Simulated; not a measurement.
# Cs3ScN2: a trial structure relaxed, part 2 of 3

Where does this trial cell of Cs3ScN2 go when cell and atoms are let free?

DFT PBE, scalar-relativistic, plane waves, PAW. Earlier steps stand in the parts before.

### Step 4. Relaxation on the finer mesh

Contents of input.yaml:

```yaml
crystal:
  lattice:
    - [6.74727887, 0.0, 0.0]
    - [-3.37363944, 5.84331491, 0.0]
    - [0.0, 0.0, 5.07050319]
  atoms:
    - { symbol: Cs, position: [0.5, 0.0, 0.5] }
    - { symbol: Cs, position: [0.5, 0.5, 0.5] }
    - { symbol: Cs, position: [0.0, 0.5, 0.5] }
    - { symbol: Sc, position: [0.0, 0.0, 0.0], spin: -1.1 }
    - { symbol: "N", position: [0.66666667, 0.33333333, 0.0], spin: 1.59 }
    - { symbol: "N", position: [0.33333333, 0.66666667, 0.0], spin: 1.59 }
basis:
  ecutwfc: 420
kpoints:
  mp_grid: { grid: [6, 6, 8] }
hamiltonian:
  xc: pbe
scf:
  occupations: { method: gaussian, width: 0.1 }
output:
  forces: true
  stress: true
  eigenvalues: true
  populations: true
  write_density: true
  write_potential: true
  elf: true
  volumetric_format: npy
magnetization:
  spin_polarized: true
relax:
  adjacent_minimum: "off"
  f_tol: 0.01
  max_steps: 80
  cell: { stress_tol: 0.05 }
```

Launch:

```bash
> dft run input.yaml --threads 1 --pin off --max-ram 2048MiB --backend cpu --events-out ev --progress --plain --runs-dir out
```

Output:

```text
Warning: where an SCF of this run starts from atoms to list the orders of its open shells, Sc (site 3, from 0) starts with -1.00 μB on its 3d shell, in the place of the -1.10 μB that the deck gives it: its open shells can hold no more by Hund's first rule. To start from spheres of the given moment, type scf.initial_density.shell_occupations: []
Warning: RAYON_NUM_THREADS=1 ignored (pool sized by the plan → 1); use --threads N
Engine: dft, aarch64-unknown-linux-gnu
Pseudopotentials: kind: paw
Pseudopotential: Cs, paw, valence charge 9, recommended cutoff 420 eV (normal), Cs.paw
Pseudopotential: Sc, paw, valence charge 11, recommended cutoff 420 eV (normal), Sc.paw
Pseudopotential: N, paw, valence charge 5, recommended cutoff 420 eV (normal), N.paw
Functional definition: PBE
  parameter kappa = 0.804
  parameter beta = 0.06672455060314922
  exchange = pbe_x(kappa = kappa, mu = beta*pi^2/3)
  correlation = pbe_c(beta = beta)
Crystal: 6 atoms, lattice volume = 199.912 Å³
Basis set: ecut = 420 eV, 3869 PW (Γ), exchange–correlation on 96×96×72 points (8 copies of the dense FFT grid, shifted against one another)
Bands: 33, of which v1, the nominal top of the filled ones, is band 24 counted from 1 (23 counted from 0)
Symmetry: 24 space group operations
Space group: P6/mmm (ITA 191), of the structure as read, at distance tolerance 5.8e-5 Å
Magnetic group: BNS 191.233 (UNI 1463), of the structure as read, at distance tolerance 5.8e-5 Å
k-points: 35 of 288
Non-local potential: Cs, projectors of the file, l = 0: 3, l = 1: 2, l = 2: 2, l = 3: 2
Non-local potential: Sc, projectors of the file, l = 0: 3, l = 1: 2, l = 2: 3, l = 3: 1
Non-local potential: N, projectors of the file, l = 0: 2, l = 1: 2, l = 2: 1
PAW form: soft (Blöchl's): semilocal exchange-correlation on the pseudo side does not see the compensation charge
PAW one-centre angular grid: Cs, 194 points (default); XC on 64 Gauss nodes
PAW one-centre angular grid: Sc, 590 points (default); XC on 64 Gauss nodes
PAW one-centre angular grid: N, 110 points (default); XC on 64 Gauss nodes
Initial density: superposition of atomic densities (chi_scale 0.1, normalization cell, long waves kept (reshape's long-wave potential 0.01 eV rms))
Starting moments: Σ|m| = 4.28 μB on 3 of 6 sites
Initial wavefunctions: pseudopotential atomic-orbital guess
Functional: x = pbe(κ = 0.804, μ = 0.2195149727645171), c = pbe(β = 0.06672455060314922)
SCF iter   1: F=—  HF=-19909.114894 eV  |F-HF|=—  |Δ(HF+E_count)|=         —  Δρ=2.89e-2 (↑2.89e-2 ↓2.50e-2)  dr2=8.82e0  dr2_m=1.02e-1  M=1.952 μB ∫|m|=3.893 μB  β_m=0.30  ethr=3.10e-3  ⟨swp⟩=7.8  Hψ=11902  notcnv=0
Mixer restart at iter 1: flushing history
preconditioner: auto → Kerker (q_TF=auto, 2.151 Å⁻¹)  [metal: Δε(μ)=0.003 eV  Ē_g=8.498 eV  σ=0.100 eV  W_gap=0.02  n_scr=32 (ndim 8)  ℏωp=15.3 eV  f_vac=0.000  D(μ)=6.57/eV (n_scr^D=44)]
spin=Collinear: Kerker preconditioning applied to the charge; magnetization (m = ρ↑ − ρ↓) channel mixes plain (no charge-response kernel on spin).
SCF iter   2: F=—  HF=-19907.510464 eV  |F-HF|=—  |Δ(HF+E_count)|=    1.60e0  Δρ=1.28e-2 (↑1.27e-2 ↓1.28e-2)  dr2=2.86e0  dr2_m=3.00e-2  M=1.917 μB ∫|m|=3.860 μB  β_m=0.44  ethr=3.10e-3  ⟨swp⟩=2.6  Hψ=4581  notcnv=0  defer=117
SCF iter   3: F=—  HF=-19906.871146 eV  |F-HF|=—  |Δ(HF+E_count)|=   6.39e-1  Δρ=5.32e-3 (↑5.08e-3 ↓5.32e-3)  dr2=7.62e-1  dr2_m=3.60e-3  M=1.823 μB ∫|m|=3.789 μB  β_m=0.72  ethr=3.10e-3  ⟨swp⟩=2.6  Hψ=3832  notcnv=0  defer=123
SCF iter   4: F=—  HF=-19907.017763 eV  |F-HF|=—  |Δ(HF+E_count)|=   1.47e-1  Δρ=5.06e-3 (↑4.03e-3 ↓5.06e-3)  dr2=1.67e-1  dr2_m=7.46e-3  M=1.662 μB ∫|m|=3.915 μB  β_m=0.86  ethr=1.59e-3  ⟨swp⟩=3.0  Hψ=4807  notcnv=0  defer=151
SCF iter   5: F=—  HF=-19907.201596 eV  |F-HF|=—  |Δ(HF+E_count)|=         —  Δρ=4.67e-3 (↑2.37e-3 ↓4.67e-3)  dr2=4.55e-2  dr2_m=1.93e-2  M=1.686 μB ∫|m|=4.306 μB  β_m=0.86  ethr=3.47e-4  ⟨swp⟩=2.9  Hψ=4806  notcnv=0  defer=147
Mixer restart at iter 5: flushing history
SCF iter   6: F=—  HF=-19907.207845 eV  |F-HF|=—  |Δ(HF+E_count)|=   6.25e-3  Δρ=1.51e-3 (↑1.36e-3 ↓1.51e-3)  dr2=9.54e-3  dr2_m=2.20e-3  M=1.683 μB ∫|m|=4.362 μB  β_m=0.93  ethr=9.48e-5  ⟨swp⟩=2.0  Hψ=3884  notcnv=0  defer=145
SCF iter   7: F=—  HF=-19907.209160 eV  |F-HF|=—  |Δ(HF+E_count)|=   1.32e-3  Δρ=8.26e-4 (↑2.54e-4 ↓8.26e-4)  dr2=2.83e-3  dr2_m=3.81e-4  M=1.665 μB ∫|m|=4.336 μB  β_m=0.96  ethr=1.99e-5  ⟨swp⟩=2.0  Hψ=3818  notcnv=0  defer=141
SCF iter   8: F=—  HF=-19907.210015 eV  |F-HF|=—  |Δ(HF+E_count)|=   8.55e-4  Δρ=3.21e-4 (↑1.33e-4 ↓3.21e-4)  dr2=3.17e-4  dr2_m=5.55e-5  M=1.666 μB ∫|m|=4.352 μB  β_m=0.98  ethr=5.90e-6  ⟨swp⟩=2.1  Hψ=3107  notcnv=0  defer=140
SCF iter   9: F=—  HF=-19907.210126 eV  |F-HF|=—  |Δ(HF+E_count)|=   1.11e-4  Δρ=1.53e-4 (↑9.48e-5 ↓1.53e-4)  dr2=7.37e-5  dr2_m=1.16e-5  M=1.665 μB ∫|m|=4.360 μB  β_m=0.96  ethr=6.61e-7  ⟨swp⟩=2.0  Hψ=4069  notcnv=0  defer=138
SCF iter  10: F=—  HF=-19907.210157 eV  |F-HF|=—  |Δ(HF+E_count)|=   3.14e-5  Δρ=8.94e-5 (↑1.47e-5 ↓8.94e-5)  dr2=2.97e-5  dr2_m=4.14e-6  M=1.663 μB ∫|m|=4.369 μB  β_m=0.98  ethr=1.54e-7  ⟨swp⟩=2.0  Hψ=4036  notcnv=0  defer=139
SCF iter  11: F=—  HF=-19907.210158 eV  |F-HF|=—  |Δ(HF+E_count)|=   1.19e-6  Δρ=3.52e-5 (↑1.23e-5 ↓3.52e-5)  dr2=4.52e-6  dr2_m=6.45e-7  M=1.663 μB ∫|m|=4.366 μB  β_m=0.98  ethr=6.19e-8  ⟨swp⟩=2.0  Hψ=3117  notcnv=0  defer=139
SCF iter  12: F=—  HF=-19907.210159 eV  |F-HF|=—  |Δ(HF+E_count)|=   4.18e-7  Δρ=2.60e-5 (↑6.22e-6 ↓2.60e-5)  dr2=2.48e-6  dr2_m=3.73e-7  M=1.663 μB ∫|m|=4.366 μB  β_m=0.89  ethr=9.41e-9  ⟨swp⟩=2.0  Hψ=3004  notcnv=0  defer=139
SCF iter  13: F=—  HF=-19907.210158 eV  |F-HF|=—  |Δ(HF+E_count)|=   2.65e-7  Δρ=7.53e-6 (↑2.54e-6 ↓7.53e-6)  dr2=2.08e-7  dr2_m=3.06e-8  M=1.663 μB ∫|m|=4.366 μB  β_m=0.95  ethr=5.16e-9  ⟨swp⟩=2.1  Hψ=2842  notcnv=0  defer=139
SCF iter  14: F=—  HF=-19907.210158 eV  |F-HF|=—  |Δ(HF+E_count)|=   1.71e-8  Δρ=8.12e-7 (↑6.81e-7 ↓8.12e-7)  dr2=7.32e-9  dr2_m=2.13e-10  M=1.663 μB ∫|m|=4.366 μB  β_m=0.97  ethr=4.34e-10  ⟨swp⟩=2.3  Hψ=3585  notcnv=0  defer=139
SCF iter  15: F=-19907.210158 eV  HF=-19907.210158 eV  |F-HF|=1.58e-9  |Δ(HF+E_count)|=  8.33e-10  Δρ=3.78e-7 (↑2.97e-7 ↓3.78e-7)  dr2=2.06e-9  dr2_m=4.74e-11  M=1.663 μB ∫|m|=4.366 μB  ethr=1.53e-11  ⟨swp⟩=12.4  Hψ=14017  notcnv=0
the search or the solves at the SCF's close seem to have found levels that the self-consistency loop had missed (the run counts 2). By its estimate they hold under 1e-12 electrons; where the run keeps them, the occupations were computed again with them
SCF 1 converged in 15 iterations: F = -19907.210158 eV  dr2 = 2.06e-9
relax step   1: F+E_penalty+E_count = -19907.21015848 eV  Δ(F+E_penalty+E_count) = +0.000e0 eV  max|allowed force component| = 7.864e-17 eV/Å  Δτ_max = 0.0000 Å  P = -0.013 GPa  Ω = 199.912 Å³  (15 SCF iters, dr2 threshold 1.00e-7 eV, accepted)
[... from here on, the SCF cycles and remarks between the steps are left out ...]
relax step   2: F+E_penalty+E_count = -19907.63875465 eV  Δ(F+E_penalty+E_count) = -4.286e-1 eV  max|allowed force component| = 3.624e-17 eV/Å  Δτ_max = 0.0000 Å  P = +0.165 GPa  Ω = 198.803 Å³  energy of the carried Pulay correction = +8.817e-4 eV  (11 SCF iters, dr2 threshold 6.00e-7 eV, accepted)
relax step   3: F+E_penalty+E_count = -19907.95854528 eV  Δ(F+E_penalty+E_count) = -3.198e-1 eV  max|allowed force component| = 2.236e-17 eV/Å  Δτ_max = 0.0000 Å  P = +0.482 GPa  Ω = 198.012 Å³  energy of the carried Pulay correction = +1.580e-3 eV  (10 SCF iters, dr2 threshold 6.00e-7 eV, accepted)
relax step   4: F+E_penalty+E_count = -19908.20612540 eV  Δ(F+E_penalty+E_count) = -2.476e-1 eV  max|allowed force component| = 3.547e-17 eV/Å  Δτ_max = 0.0000 Å  P = -0.007 GPa  Ω = 207.992 Å³  energy of the carried Pulay correction = -3.965e-3 eV  (11 SCF iters, dr2 threshold 6.00e-7 eV, accepted)
relax step   5: F+E_penalty+E_count = -19908.32021446 eV  Δ(F+E_penalty+E_count) = -1.141e-1 eV  max|allowed force component| = 4.626e-17 eV/Å  Δτ_max = 0.0000 Å  P = +0.230 GPa  Ω = 208.036 Å³  energy of the carried Pulay correction = -3.745e-3 eV  (12 SCF iters, dr2 threshold 6.00e-7 eV, accepted)
relax step   6: F+E_penalty+E_count = -19908.34807323 eV  Δ(F+E_penalty+E_count) = -2.786e-2 eV  max|allowed force component| = 1.850e-17 eV/Å  Δτ_max = 0.0000 Å  P = -0.022 GPa  Ω = 212.617 Å³  energy of the carried Pulay correction = -6.148e-3 eV  (11 SCF iters, dr2 threshold 6.00e-7 eV, accepted)
relax step   7: F+E_penalty+E_count = -19908.34886980 eV  Δ(F+E_penalty+E_count) = -7.966e-4 eV  max|allowed force component| = 6.014e-17 eV/Å  Δτ_max = 0.0000 Å  P = +0.016 GPa  Ω = 212.497 Å³  energy of the carried Pulay correction = -6.039e-3 eV  (11 SCF iters, dr2 threshold 4.99e-8 eV, accepted)
relax step   8: F+E_penalty+E_count = -19908.34899598 eV  Δ(F+E_penalty+E_count) = -1.262e-4 eV  max|allowed force component| = 3.161e-17 eV/Å  Δτ_max = 0.0000 Å  P = +0.001 GPa  Ω = 212.578 Å³  energy of the carried Pulay correction = -6.095e-3 eV  (9 SCF iters, dr2 threshold 1.32e-8 eV, accepted)
relax step   9: F+E_penalty+E_count = -19908.49333715 eV  Δ(F+E_penalty+E_count) = -1.443e-1 eV  max|allowed force component| = 3.238e-17 eV/Å  Δτ_max = 0.0000 Å  P = +0.683 GPa  Ω = 212.578 Å³  stress off target by 1.02e0 GPa  SCF on the basis re-selected at this cell (its energy is not comparable with the rows above)  (15 SCF iters)
relax step  10: F+E_penalty+E_count = -19908.54923801 eV  Δ(F+E_penalty+E_count) = -5.590e-2 eV  max|allowed force component| = 3.855e-18 eV/Å  Δτ_max = 0.0000 Å  P = +0.229 GPa  Ω = 222.548 Å³  energy of the carried Pulay correction = -7.099e-3 eV  (10 SCF iters, dr2 threshold 6.00e-7 eV, accepted)
relax step  11: F+E_penalty+E_count = -19908.54927658 eV  Δ(F+E_penalty+E_count) = -3.857e-5 eV  max|allowed force component| = 2.930e-17 eV/Å  Δτ_max = 0.0000 Å  P = +0.002 GPa  Ω = 226.795 Å³  energy of the carried Pulay correction = -1.072e-2 eV  (9 SCF iters, dr2 threshold 1.88e-7 eV, accepted)
relax step  12: F+E_penalty+E_count = -19908.56467069 eV  Δ(F+E_penalty+E_count) = -1.539e-2 eV  max|allowed force component| = 2.930e-17 eV/Å  Δτ_max = 0.0000 Å  P = +0.033 GPa  Ω = 226.795 Å³  stress off target by 6.05e-2 GPa  SCF on the basis re-selected at this cell (its energy is not comparable with the rows above)  (13 SCF iters)
relax step  13: F+E_penalty+E_count = -19908.56453316 eV  Δ(F+E_penalty+E_count) = +1.375e-4 eV  max|allowed force component| = 9.252e-18 eV/Å  Δτ_max = 0.0000 Å  P = +0.010 GPa  Ω = 227.507 Å³  energy of the carried Pulay correction = -4.204e-4 eV  (10 SCF iters, dr2 threshold 9.15e-9 eV, accepted)
relax step  14: F+E_penalty+E_count = -19908.56495218 eV  Δ(F+E_penalty+E_count) = -4.190e-4 eV  max|allowed force component| = 1.311e-17 eV/Å  Δτ_max = 0.0000 Å  P = +0.010 GPa  Ω = 227.507 Å³  stress off target by 1.34e-2 GPa  SCF on the basis re-selected at this cell (its energy is not comparable with the rows above)  (10 SCF iters)
basis re-selected at this cell: Δ(F+E_penalty+E_count) = -4.190e-4 eV, ΔP = +0.001 GPa vs the last step (what re-selecting the basis moved, of the pressure what is left beyond the Pulay correction that the steps carried, after the strain that the cell walked since its last selection, with what the two solves' SCF thresholds leave and, on support functions, any second-order correction that the steps lacked; it is no measure of the basis error at this ecutwfc). This SCF's stress stands 1.34e-2 GPa from its target on what of the cell is left free (relax.cell.stress_tol is 5.00e-2 GPa) and its largest allowed force component is 1.31e-17 eV/Å (relax.f_tol is 1.00e-2 eV/Å): within both
SCF converged after 10 iterations
Magnetization: 1.7361 μB (24.8681 up, 23.1319 down)
Absolute magnetization: 5.1165 μB (∫|ρ↑−ρ↓|, with the PAW one-centre terms)
Spin contamination: 1.5717 ħ² per cell (⟨S²⟩ above its minimum at these occupations)
Per-site moments (μB) at R_I (Å): [(0.03238623002869175, 1.2641146316209748), (0.03238623002869143, 1.2641146316209748), (0.032386230028691225, 1.2641146316209748), (-1.1281766173309562, 1.5876166330088628), (1.5813940492943472, 1.2641146316209748), (1.5813940492943472, 1.2641146316209748)]
Free energy (F): -19908.564952 eV
Harris-Foulkes:  -19908.564952 eV  (|F-HF|=2.55e-11)
Internal energy: -19908.533984 eV  (E = F + TS)
E sigma→0 (E₀):  -19908.549468 eV
Entropy (-TS):   -0.030968 eV (-5.161 meV/atom)
Fermi energy:    4.889927 eV
--- Per-component energies (eV) ---
  E_band       = -387.638509
  E_kinetic    = 932.417698
  E_local      = -2370.959800  (includes V_loc(G=0)·N_el)
  E_nonlocal   = 271.686384
  E_hartree    = 824.024505
  E_xc         = -741.415356
  E_vxc        = -653.083643  (∫ρ·V_xc dr)
  E_paw        = -16409.201527  (= ΣΔE_a)
  E_vpaw       = -215.748281  (= ΣTr[D̂ρ^β])
  E_aug_tail   = 0.000175  (compensation charges beyond the density's cutoff)
  E_ewald      = -2415.086062
  E_smearing   = -0.030968  (= −TS)
  E_closure    = -0.000000  (closes the sum)
  Σ components = -19908.564952   (vs F -19908.564952, Δ=0.00e0)
--- Forces (eV/Å), atoms counted from 1 ---
  atom   1  Cs     0.00000000     0.00000000     0.00000000
  atom   2  Cs    -0.00000000     0.00000000     0.00000000
  atom   3  Cs     0.00000000     0.00000000     0.00000000
  atom   4  Sc     0.00000000     0.00000000     0.00000000
  atom   5  N      0.00000000     0.00000000     0.00000000
  atom   6  N     -0.00000000    -0.00000000     0.00000000
  max |Σ_I F_I| component: 6.94e-18 eV/Å
--- Stress (GPa, compression-positive) ---
        0.008543       0.000000       0.000000
       -0.000000       0.008543       0.000000
        0.000000       0.000000       0.013431
  P = ⅓ Tr σ = 0.0102 GPa (0.102 kbar)
--- Band table (eV; the first three rows and the last of 70) ---
  k-point 0 ↑: bands = ["-45.5294", "-24.2786", "-24.2786", "-23.8383", "-16.8894", "-16.7596", "-16.7596", "-8.5193", "-8.0662", "-4.1349", "-4.1349", "-3.5214", "-3.3524", "-3.2881", "-3.2881", "-3.1077", "-2.8946", "-2.8946", "2.8644", "2.8659", "2.8659", "2.8813", "3.4150", "3.7418", "3.7418", "5.4562", "5.6013", "5.6013", "6.6348", "6.6348", "6.8957", "6.8957", "8.1123"]
[... 3 lines left out ...]
--- Relaxed structure (11 steps of the walk, 11 accepted, 3 SCFs on fresh bases) ---
  F+E_penalty+E_count = -19908.56495218 eV   max|allowed force component| = 1.311e-17 eV/Å   (the final SCF, on the basis selected at the relaxed cell)
  cell:  # Å, volume = 227.5074 Å³
    - [8.261742033480203, 3.5346983255173387e-9, 0.0]
    - [-4.13087101980124, 7.154878478740215, 0.0]
    - [0.0, 0.0, 3.8487675951730007]
  atoms:
    - { symbol: Cs, position: [0.5, 0.0, 0.5] }
    - { symbol: Cs, position: [0.5, 0.49999999999999994, 0.5] }
    - { symbol: Cs, position: [0.0, 0.5, 0.5] }
    - { symbol: Sc, position: [-6.767293618460488e-34, -5.035485846042259e-35, 0.0] }
    - { symbol: N, position: [0.6666666666666665, 0.33333333333333326, 0.0] }
    - { symbol: N, position: [0.3333333333333332, 0.6666666666666665, 0.0] }
--- Löwdin populations: 6 sites ---
  site symbol       q [e]    m [muB]
     0     Cs      8.2731    -0.0497
     1     Cs      8.2731    -0.0497
     2     Cs      8.2731    -0.0497
     3     Sc     10.8128    -1.4238
     4      N      5.9014     1.7243
     5      N      5.9014     1.7243
  spilling = 0.011773 (of n_electrons = 48.000000)
```

Wall time 8 min (1 thread of Arm Neoverse V2, shared host); peak memory 0.78 GiB.

The steps of the relaxation:

```csv
step,E - E(step 1) (eV/cell),largest force component (eV/Å),pressure (GPa),volume (Å³)
1,0.0000,0.0000,-0.01,199.91
2,-0.4286,0.0000,0.17,198.80
3,-0.7484,0.0000,0.48,198.01
4,-0.9960,0.0000,-0.01,207.99
5,-1.1101,0.0000,0.23,208.04
6,-1.1379,0.0000,-0.02,212.62
7,-1.1387,0.0000,0.02,212.50
8,-1.1388,0.0000,0.00,212.58
9,-1.2832,0.0000,0.68,212.58
10,-1.3391,0.0000,0.23,222.55
11,-1.3391,0.0000,0.00,226.80
12,-1.3545,0.0000,0.03,226.80
13,-1.3544,0.0000,0.01,227.51
14,-1.3548,0.0000,0.01,227.51
```

Step 1 is the start. Steps 9, 12, 14 each repeat the geometry before them on a plane-wave basis chosen anew, so the energy can jump there without any move.

|  | before | after | change |
| --- | --- | --- | --- |
| a (Å) | 6.747 | 8.262 | +22.4 % |
| b (Å) | 6.747 | 8.262 | +22.4 % |
| c (Å) | 5.071 | 3.849 | -24.1 % |
| volume (Å³/atom) | 33.32 | 37.92 | +13.8 % |
| shortest distance (Å) | 3.197 | 3.065 | -4.1 % |
| space group (0.01 Å) | P6/mmm | P6/mmm | same |

The run keeps the 24 symmetry operations of the start, so it could not have lowered the symmetry.

Site by site:

```csv
atom,moment in the atom's sphere (μB),Löwdin electrons
Cs1,0.03,8.27
Cs2,0.03,8.27
Cs3,0.03,8.27
Sc4,-1.13,10.81
N5,1.58,5.90
N6,1.58,5.90
```

The Löwdin counts miss 0.57 of the 48 electrons, which the atomic orbitals do not span, so they are no charges.

Density in a lattice plane of the grid's cell (edges 8.26 and 8.26 Å, at 0.000 of the third edge), which holds Sc and N.

Values in e/Å³, 12 rows by 12 columns:
```
2.20 0.13 0.03 0.02 0.02 0.04 0.04 0.02 0.02 0.03 0.11 2.00
0.06 0.03 0.02 0.03 0.09 0.16 0.09 0.03 0.02 0.03 0.06 0.11
0.02 0.02 0.03 0.17 1.14 1.06 0.15 0.03 0.02 0.02 0.03 0.03
0.02 0.02 0.09 1.14 3.53 1.14 0.09 0.02 0.02 0.02 0.02 0.02
0.03 0.04 0.16 1.06 1.14 0.17 0.04 0.03 0.02 0.03 0.03 0.02
0.05 0.04 0.09 0.15 0.09 0.04 0.05 0.04 0.09 0.15 0.09 0.04
0.03 0.02 0.03 0.03 0.02 0.03 0.04 0.17 1.14 1.06 0.16 0.04
0.02 0.02 0.02 0.02 0.02 0.02 0.09 1.14 3.53 1.14 0.09 0.02
0.02 0.03 0.03 0.02 0.02 0.03 0.15 1.06 1.14 0.17 0.03 0.02
0.06 0.11 0.06 0.03 0.02 0.03 0.09 0.16 0.09 0.03 0.02 0.03
2.20 2.00 0.11 0.03 0.02 0.02 0.04 0.04 0.02 0.02 0.03 0.13
7.48 2.20 0.06 0.02 0.02 0.03 0.05 0.03 0.02 0.02 0.06 2.20
```
Columns run along the first of these edges and rows up along the second, over one cell in 12 and 12 even steps from the bottom left corner. Atoms in the plane (fractional): Sc at (1.00, 1.00), N at (0.67, 0.33), N at (0.33, 0.67).

ELF in the same plane.

Ten even steps from '0' (0.00) to '9' (0.86):
```
683012100000000001210486
620132000000000012210377
002321112333211112210011
122112467888642112211001
210014799999741001222222
000037995699620000122221
000148962897200000011100
000159999972000000111000
000158999610000002342000
000146764100000146764100
000024320000001699985100
000011100000027999995100
000111000000279826984100
012222100002699659973000
222222210014799999741001
110011221124688876421122
011001221111233321112320
677301221000000000023102
668401210000000000121038
057202200000000000220275
```
Columns run along the first of these edges and rows up along the second, over one cell in 24 and 20 even steps from the bottom left corner. Atoms in the plane (fractional): Sc at (1.00, 1.00), N at (0.67, 0.33), N at (0.33, 0.67).

Both are smooth fields of the valence electrons: close to the nuclei they are not physical.

Spin density (up less down) in a lattice plane of the grid's cell (edges 8.26 and 8.26 Å, at 0.000 of the third edge), which holds Sc and N.

Ten even steps from '0' (-0.67 e/Å³) to '9' (1.01 e/Å³):
```
233333333333333333333332
333333333333333333333333
333333334444433333333333
333333444444443333333333
333334445654443333333333
333344479964433333333333
333344699854433333333333
333444576544333333333333
333444444443333333333333
333444444433333444444433
333333333333334444444433
333333333333344567544433
333333333333445899644333
333333333333446997444333
333333333334445654443333
333333333334444444433333
333333333333444443333333
333333333333333333333333
223333333333333333333333
013333333333333333333331
```
Columns run along the first of these edges and rows up along the second, over one cell in 24 and 20 even steps from the bottom left corner. Atoms in the plane (fractional): Sc at (1.00, 1.00), N at (0.67, 0.33), N at (0.33, 0.67).

The highest ELF values outside the cores: 0.86 in the shell around N, 0.7 Å from N; 0.73 between the atoms, 2.2 Å from Sc.

(Continued in part 3 of 3.)
